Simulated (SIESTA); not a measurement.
# Si under changes of volume

One of the cells (20.165 Å³/atom); the others are scaled copies at fixed shape and fractional positions:

```
Si
1.0
     0.00000    2.72185    2.72185
     2.72185    0.00000    2.72185
     2.72185    2.72185    0.00000
Si
2
Cartesian
  2.7219 2.7219 2.7219
  4.0828 4.0828 4.0828
```

* Program: SIESTA 5.4.2
* Functional: BLYP
* Potentials or basis: PseudoDojo 0.4 standard (PBE files)
* Basis: DZP (energy shift 0.003 Ry)
* Grid cutoff: 500 Ry
* Energy shift: 0.003 Ry
* k mesh: 8 × 8 × 8
* Occupations: fermi-dirac, width 0.05 eV
* Spin: no spin polarisation

| volume (Å³/atom) | energy over the lowest point (meV/atom) | pressure (GPa) | gap on the mesh (eV) |
| --- | --- | --- | --- |
| 18.955 | 103.89 | 13.7 | 0.75 |
| 19.358 | ? | ? | ? |
| 19.761 | 48.00 | 8.7 | 0.80 |
| 20.165 | 28.75 | 6.6 | 0.83 |
| 20.568 | 14.66 | 4.7 | 0.85 |
| 20.971 | 5.18 | 2.9 | 0.88 |
| 21.375 | 0.00 | 1.3 | 0.90 |

Q: What does the run at 19.358 Å³/atom give?

A: Energy over the lowest point 72.84 meV/atom; pressure 11.0 GPa; gap on the mesh 0.78 eV.

Worked out: A Birch-Murnaghan fit of order 3 (a polynomial in V^(-2/3)) to the other rows has its minimum at 21.72 Å³/atom, just outside them, with B0 = V·E''(V) = 76 GPa and B' = 4.0. It gives 72.86 meV/atom at 19.358 Å³/atom, against the run's 72.84, and -dE/dV = 11.1 GPa, against 11.0. A straight line through the other rows of the gap, of slope 1.26 eV per unit of ln V, gives 0.78 eV, against the run's 0.78.

Energies are extrapolated to zero smearing.

Caveats: the potentials were made for another functional, which shifts forces and pressure; the basis of atomic orbitals isn't converged, which shifts pressures, moduli and gaps.

A mesh can miss the band edges.

Run times: 7 timed runs behind this (BLYP single point; inputs of 2 atoms) took 18 to 23 s of wall time each (median 21 s), on one thread of Intel Xeon 6975P-C (Granite Rapids). Launch command of the longest: `siesta < Si.fdf > Si.out 2>&1`. The hosts were shared with other jobs.
